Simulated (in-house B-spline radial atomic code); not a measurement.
# Ac³⁴⁺: excited configurations

Aim: the energies of several excited configurations of Ac³⁴⁺ above a reference configuration, each from its own self-consistent run.

The numbers are computed with in-house B-spline radial atomic code version 1 (Dirac-Hartree-Fock, average of configuration, Fermi nucleus, basis-set limit), except any that are marked as measured or tabulated.

### Step 1. What is computed

| Quantity | Value |
| --- | --- |
| element | actinium (Z = 89) |
| charge | +34 |
| electrons | 55 |
| configuration | [Kr] 4d10 4f9 |
| Hamiltonian | Dirac-Coulomb |
| nucleus | Fermi, rms radius 5.670 fm |

Outer shells as boxes (Hund's rule):

[Kr] 4d10 4f9
```
[Kr] core
4d [↑↓][↑↓][↑↓][↑↓][↑↓]
4f [↑↓][↑↓][↑ ][↑ ][↑ ][↑ ][↑ ]
```

The boxes draw the filling by Hund's rule, which heavy ions in jj coupling don't follow; these runs average over all states of the configuration.

The run's settings:

```ini
Z = 89
electrons = 55.0
configuration = [Kr] 4d10 4f9
hamiltonian = dirac
method = hf
spin_polarised = False
nucleus = fermi
rms_radius = 5.669742287528599
mass_number = 227
atomic_mass = 227.027750594
speed_of_light = 137.035999084
```

The reference is known from an earlier run: -25164.554893 hartree in all. Up to eight levels, counted from the top:

```
orbital  occupation  energy (eV)  <r> (bohr)
  3d5/2           6     -4417.99      0.1457
  4s1/2           2     -2375.21      0.3294
  4p1/2           2     -2219.98      0.3272
  4p3/2           4     -2009.86      0.3571
  4d3/2           4     -1759.76      0.3508
  4d5/2           6     -1719.05      0.3597
  4f5/2     3.85714     -1408.04      0.3385
  4f7/2     5.14286     -1397.25      0.3425
```

### Step 2. Configuration [Kr] 4d9 4f9 8s1

Settings: those of step 1 with these lines changed.

```diff
@@ -2,3 +2,3 @@
 electrons = 55.0
-configuration = [Kr] 4d10 4f9
+configuration = [Kr] 4d9 4f9 8s1
 hamiltonian = dirac
```

From the run's result record (rounded, not every field):

```text
{
  "status": "converged",
  "scf [iteration, energy, orbital gradient]": [
    [1, -24972.9482, 5.21],
    [2, -25100.634165, 1.78],
    [3, -25112.4778909, 0.608],
    [4, -25113.9883554, 0.212],
    [5, -25114.1751654, 0.0656],
    [6, -25114.1961421, 0.00263],
    [7, -25114.1961684, 5.58e-05],
    [8, -25114.1961684, 9.23e-07],
    [9, -25114.1961684, 7.85e-08]
  ],
  "energy [hartree]": {"total": -25114.1961684, "kinetic": 30301.8765164, "nuclear": -61887.8743381, "coulomb": 6856.66763277, "exact_exchange": -384.865979442},
  "breit [hartree]": {"gaunt": 36.76233, "retardation": -3.865766, "frequency_dependence": -0.8486283},
  "qed [hartree]": {"self_energy": 29.3529, "uehling": -6.968986, "wichmann_kroll": 0.35672},
  "recoil [hartree]": 0.03563045,
  "total_with_corrections [hartree]": -25059.3719714,
  "orbitals [hartree, bohr; first row names the columns]": [
    ["name", "occ", "eps", "<r>"],
    ["1s1/2", 2.0, -3996.901, 0.014332],
    ["2s1/2", 2.0, -780.62707, 0.059411],
    ["2p1/2", 2.0, -752.60797, 0.048378],
    ["2p3/2", 4.0, -632.94525, 0.05815],
    ["3s1/2", 2.0, -230.54252, 0.15396],
    ["3p1/2", 2.0, -217.92245, 0.14502],
    ["3p3/2", 4.0, -190.0982, 0.16232],
    ["3d3/2", 4.0, -170.12016, 0.14054],
    ["3d5/2", 6.0, -164.41788, 0.14571],
    ["4s1/2", 2.0, -88.921446, 0.32828],
    ["4p1/2", 2.0, -83.188343, 0.326],
    ["4p3/2", 4.0, -75.397809, 0.35554],
    ["4d3/2", 3.6, -66.304072, 0.34855],
    ["4d5/2", 5.4, -64.790868, 0.35734],
    ["4f5/2", 3.8571, -53.380263, 0.3354],
    ["4f7/2", 5.1429, -52.977035, 0.33933],
    ["8s1/2", 1.0, -13.305906, 1.9794]
  ],
  "sum_r [bohr^k]": {"-1": 695.4798, "1": 14.09389, "2": 8.381669},
  "energy_minus_base [hartree]": 50.3587245,
  "energy_minus_base_with_corrections [hartree]": 50.320094
}
```

Wall time 0.76 s (1 thread, shared host).

energy_minus_base is the energy less that of the reference run.

### Step 3. Configuration [Kr] 4d10 4f8 7g1

Settings: those of step 2 with these lines changed.

```diff
@@ -2,3 +2,3 @@
 electrons = 55.0
-configuration = [Kr] 4d9 4f9 8s1
+configuration = [Kr] 4d10 4f8 7g1
 hamiltonian = dirac
```

Main fields:

```text
{
  "status": "converged",
  "scf [iteration, energy, orbital gradient]": [
    [1, -24988.8187207, 5.19],
    [2, -25113.6487935, 1.55],
    [3, -25124.5582944, 0.535],
    [4, -25125.9751203, 0.194],
    [5, -25126.1557541, 0.0583],
    [6, -25126.1748965, 0.00215],
    [7, -25126.1749132, 5.06e-05],
    [8, -25126.1749132, 1.18e-06],
    [9, -25126.1749132, 8.35e-08]
  ],
  "energy [hartree]": {"total": -25126.1749132, "kinetic": 30313.9732756, "nuclear": -61917.0734232, "coulomb": 6863.44932751, "exact_exchange": -386.524093107},
  "breit [hartree]": {"gaunt": 36.80571, "retardation": -3.872399, "frequency_dependence": -0.848967},
  "qed [hartree]": {"self_energy": 29.34668, "uehling": -6.967086, "wichmann_kroll": 0.3566273},
  "recoil [hartree]": 0.03564516,
  "total_with_corrections [hartree]": -25071.3187008,
  "orbitals [hartree, bohr; first row names the columns]": [
    ["name", "occ", "eps", "<r>"],
    ["1s1/2", 2.0, -3996.5396, 0.014332],
    ["2s1/2", 2.0, -780.35057, 0.059419],
    ["2p1/2", 2.0, -752.30721, 0.048385],
    ["2p3/2", 4.0, -632.6729, 0.05816],
    ["3s1/2", 2.0, -230.49704, 0.15399],
    ["3p1/2", 2.0, -217.863, 0.14505],
    ["3p3/2", 4.0, -190.05397, 0.16235],
    ["3d3/2", 4.0, -170.05074, 0.14041],
    ["3d5/2", 6.0, -164.35622, 0.14556],
    ["4s1/2", 2.0, -88.905588, 0.3282],
    ["4p1/2", 2.0, -83.196843, 0.32589],
    ["4p3/2", 4.0, -75.394688, 0.35538],
    ["4d3/2", 4.0, -66.199422, 0.34862],
    ["4d5/2", 6.0, -64.682439, 0.35743],
    ["4f5/2", 3.4286, -53.381118, 0.33507],
    ["4f7/2", 4.5714, -52.976069, 0.339],
    ["7g7/2", 0.44444, -13.019717, 1.7162],
    ["7g9/2", 0.55556, -13.009123, 1.7184]
  ],
  "sum_r [bohr^k]": {"-1": 695.8078, "1": 13.84411, "2": 7.389776},
  "energy_minus_base [hartree]": 38.3799797,
  "energy_minus_base_with_corrections [hartree]": 38.3733645
}
```

It took 0.91 s on 1 thread, shared host.

### Step 4. [Kr] 4d10 4f8 5f1

Settings: those of step 3 with these lines changed.

```diff
@@ -2,3 +2,3 @@
 electrons = 55.0
-configuration = [Kr] 4d10 4f8 7g1
+configuration = [Kr] 4d10 4f8 5f1
 hamiltonian = dirac
```

Main fields:

```text
{
  "status": "converged",
  "scf [iteration, energy, orbital gradient]": [
    [1, -25006.2892885, 5.17],
    [2, -25129.4220147, 1.55],
    [3, -25141.0621959, 0.531],
    [4, -25142.5639494, 0.188],
    [5, -25142.7526136, 0.0597],
    [6, -25142.7731943, 0.0022],
    [7, -25142.773211, 8.36e-05],
    [8, -25142.773211, 2.37e-06],
    [9, -25142.773211, 8.17e-08]
  ],
  "energy [hartree]": {"total": -25142.773211, "kinetic": 30330.3092657, "nuclear": -61993.5812127, "coulomb": 6907.29702307, "exact_exchange": -386.798287085},
  "breit [hartree]": {"gaunt": 36.81113, "retardation": -3.873709, "frequency_dependence": -0.8488152},
  "qed [hartree]": {"self_energy": 29.34559, "uehling": -6.966912, "wichmann_kroll": 0.3566183},
  "recoil [hartree]": 0.03564265,
  "total_with_corrections [hartree]": -25087.9136682,
  "orbitals [hartree, bohr; first row names the columns]": [
    ["name", "occ", "eps", "<r>"],
    ["1s1/2", 2.0, -3995.6752, 0.014332],
    ["2s1/2", 2.0, -779.4727, 0.059418],
    ["2p1/2", 2.0, -751.43222, 0.048384],
    ["2p3/2", 4.0, -631.7953, 0.058159],
    ["3s1/2", 2.0, -229.63704, 0.15401],
    ["3p1/2", 2.0, -217.00068, 0.14507],
    ["3p3/2", 4.0, -189.20116, 0.16239],
    ["3d3/2", 4.0, -169.18937, 0.14044],
    ["3d5/2", 6.0, -163.49682, 0.1456],
    ["4s1/2", 2.0, -88.150719, 0.32843],
    ["4p1/2", 2.0, -82.440999, 0.32615],
    ["4p3/2", 4.0, -74.654869, 0.35573],
    ["4d3/2", 4.0, -65.455897, 0.34908],
    ["4d5/2", 6.0, -63.943342, 0.35794],
    ["4f5/2", 3.4286, -52.631373, 0.33558],
    ["4f7/2", 4.5714, -52.228509, 0.33953],
    ["5f5/2", 0.42857, -29.693525, 0.71763],
    ["5f7/2", 0.57143, -29.562454, 0.72153]
  ],
  "sum_r [bohr^k]": {"-1": 696.6675, "1": 12.85855, "2": 4.628527},
  "energy_minus_base [hartree]": 21.7816819,
  "energy_minus_base_with_corrections [hartree]": 21.7783971
}
```

Run time: 0.66 s. Hardware: 1 thread, shared host.

### Step 5. Run with [Kr] 4d10 4f8 6p1

Settings: those of step 4 with these lines changed.

```diff
@@ -2,3 +2,3 @@
 electrons = 55.0
-configuration = [Kr] 4d10 4f8 5f1
+configuration = [Kr] 4d10 4f8 6p1
 hamiltonian = dirac
```

Main fields:

```text
{
  "status": "converged",
  "scf [iteration, energy, orbital gradient]": [
    [1, -25001.3936357, 5.29],
    [2, -25125.204934, 1.65],
    [3, -25136.3725494, 0.568],
    [4, -25137.806552, 0.206],
    [5, -25137.986103, 0.0604],
    [6, -25138.0057831, 0.00219],
    [7, -25138.0057993, 4.27e-05],
    [8, -25138.0057993, 9.05e-07],
    [9, -25138.0057993, 7.23e-08]
  ],
  "energy [hartree]": {"total": -25138.0057993, "kinetic": 30327.6748858, "nuclear": -61963.7931057, "coulomb": 6884.77874242, "exact_exchange": -386.666321843},
  "breit [hartree]": {"gaunt": 36.83058, "retardation": -3.876302, "frequency_dependence": -0.8499228},
  "qed [hartree]": {"self_energy": 29.34898, "uehling": -6.967211, "wichmann_kroll": 0.3566375},
  "recoil [hartree]": 0.03565248,
  "total_with_corrections [hartree]": -25083.1273912,
  "orbitals [hartree, bohr; first row names the columns]": [
    ["name", "occ", "eps", "<r>"],
    ["1s1/2", 2.0, -3996.0294, 0.014332],
    ["2s1/2", 2.0, -779.89211, 0.05942],
    ["2p1/2", 2.0, -751.84066, 0.048386],
    ["2p3/2", 4.0, -632.2152, 0.058162],
    ["3s1/2", 2.0, -230.09364, 0.15401],
    ["3p1/2", 2.0, -217.45735, 0.14507],
    ["3p3/2", 4.0, -189.6553, 0.16237],
    ["3d3/2", 4.0, -169.63971, 0.14043],
    ["3d5/2", 6.0, -163.94751, 0.14559],
    ["4s1/2", 2.0, -88.553927, 0.32826],
    ["4p1/2", 2.0, -82.845749, 0.32595],
    ["4p3/2", 4.0, -75.048309, 0.35546],
    ["4d3/2", 4.0, -65.846016, 0.34876],
    ["4d5/2", 6.0, -64.33051, 0.35759],
    ["4f5/2", 3.4286, -53.022988, 0.33529],
    ["4f7/2", 4.5714, -52.618634, 0.33922],
    ["6p1/2", 0.33333, -25.692935, 1.0057],
    ["6p3/2", 0.66667, -24.422599, 1.0589]
  ],
  "sum_r [bohr^k]": {"-1": 696.3328, "1": 13.17206, "2": 5.244709},
  "energy_minus_base [hartree]": 26.5490937,
  "energy_minus_base_with_corrections [hartree]": 26.5646742
}
```

Wall time 0.7 s (1 thread, shared host).

### Step 6. Run with [Kr] 4d10 4f8 7f1

Settings: those of step 5 with these lines changed.

```diff
@@ -2,3 +2,3 @@
 electrons = 55.0
-configuration = [Kr] 4d10 4f8 6p1
+configuration = [Kr] 4d10 4f8 7f1
 hamiltonian = dirac
```

Main fields:

```text
{
  "status": "converged",
  "scf [iteration, energy, orbital gradient]": [
    [1, -24990.3508733, 5.18],
    [2, -25115.2056544, 1.54],
    [3, -25125.7893992, 0.535],
    [4, -25127.1741981, 0.195],
    [5, -25127.3537903, 0.0577],
    [6, -25127.372117, 0.00208],
    [7, -25127.3721318, 5e-05],
    [8, -25127.3721318, 1.21e-06],
    [9, -25127.3721318, 8.23e-08]
  ],
  "energy [hartree]": {"total": -25127.3721318, "kinetic": 30315.1439222, "nuclear": -61920.5919596, "coulomb": 6864.5941498, "exact_exchange": -386.518244163},
  "breit [hartree]": {"gaunt": 36.80774, "retardation": -3.872846, "frequency_dependence": -0.8489369},
  "qed [hartree]": {"self_energy": 29.34645, "uehling": -6.967046, "wichmann_kroll": 0.3566252},
  "recoil [hartree]": 0.03563829,
  "total_with_corrections [hartree]": -25072.5145143,
  "orbitals [hartree, bohr; first row names the columns]": [
    ["name", "occ", "eps", "<r>"],
    ["1s1/2", 2.0, -3996.499, 0.014332],
    ["2s1/2", 2.0, -780.30755, 0.059419],
    ["2p1/2", 2.0, -752.26462, 0.048384],
    ["2p3/2", 4.0, -632.62998, 0.05816],
    ["3s1/2", 2.0, -230.46516, 0.154],
    ["3p1/2", 2.0, -217.82988, 0.14506],
    ["3p3/2", 4.0, -190.02452, 0.16236],
    ["3d3/2", 4.0, -170.01743, 0.14042],
    ["3d5/2", 6.0, -164.32377, 0.14557],
    ["4s1/2", 2.0, -88.900395, 0.32822],
    ["4p1/2", 2.0, -83.191044, 0.32592],
    ["4p3/2", 4.0, -75.390577, 0.3554],
    ["4d3/2", 4.0, -66.193867, 0.34866],
    ["4d5/2", 6.0, -64.677304, 0.35747],
    ["4f5/2", 3.4286, -53.373469, 0.33511],
    ["4f7/2", 4.5714, -52.968758, 0.33903],
    ["7f5/2", 0.42857, -14.235598, 1.6757],
    ["7f7/2", 0.57143, -14.193066, 1.6813]
  ],
  "sum_r [bohr^k]": {"-1": 695.8474, "1": 13.80666, "2": 7.217278},
  "energy_minus_base [hartree]": 37.1827611,
  "energy_minus_base_with_corrections [hartree]": 37.1775511
}
```

It took 0.78 s on 1 thread, shared host.

### Step 7. The excitation energies

| net move | configuration | energy above the reference (eV) | with Breit, QED, recoil (eV) | largest <r> (bohr) |
| --- | --- | --- | --- | --- |
| 4f → 5f | [Kr] 4d10 4f8 5f1 | 592.71 | 592.62 | 0.722 |
| 4f → 6p | [Kr] 4d10 4f8 6p1 | 722.44 | 722.86 | 1.06 |
| 4f → 7f | [Kr] 4d10 4f8 7f1 | 1011.79 | 1011.65 | 1.68 |
| 4f → 7g | [Kr] 4d10 4f8 7g1 | 1044.37 | 1044.19 | 1.72 |
| 4d → 8s | [Kr] 4d9 4f9 8s1 | 1370.33 | 1369.28 | 1.98 |

Quantum defects of the promoted electron, δ = n − ζ/√(−2ε) with ζ = 35 and ε its orbital energy in hartree:

| promotion | δ |
| --- | --- |
| 4f → 5f | 0.453 |
| 4f → 6p | 1.035 |
| 4f → 7f | 0.435 |
| 4f → 7g | 0.140 |
| 4d → 8s | 1.215 |

What this shows: The energies run from 592.71 eV (4f → 5f) to 1370.33 eV (4d → 8s). Two partly filled shells share a symmetry and can mix in the average, which may lower the energy, for: 4f → 5f; 4f → 7f. These are averages over configurations, without correlation, not spectroscopic levels.
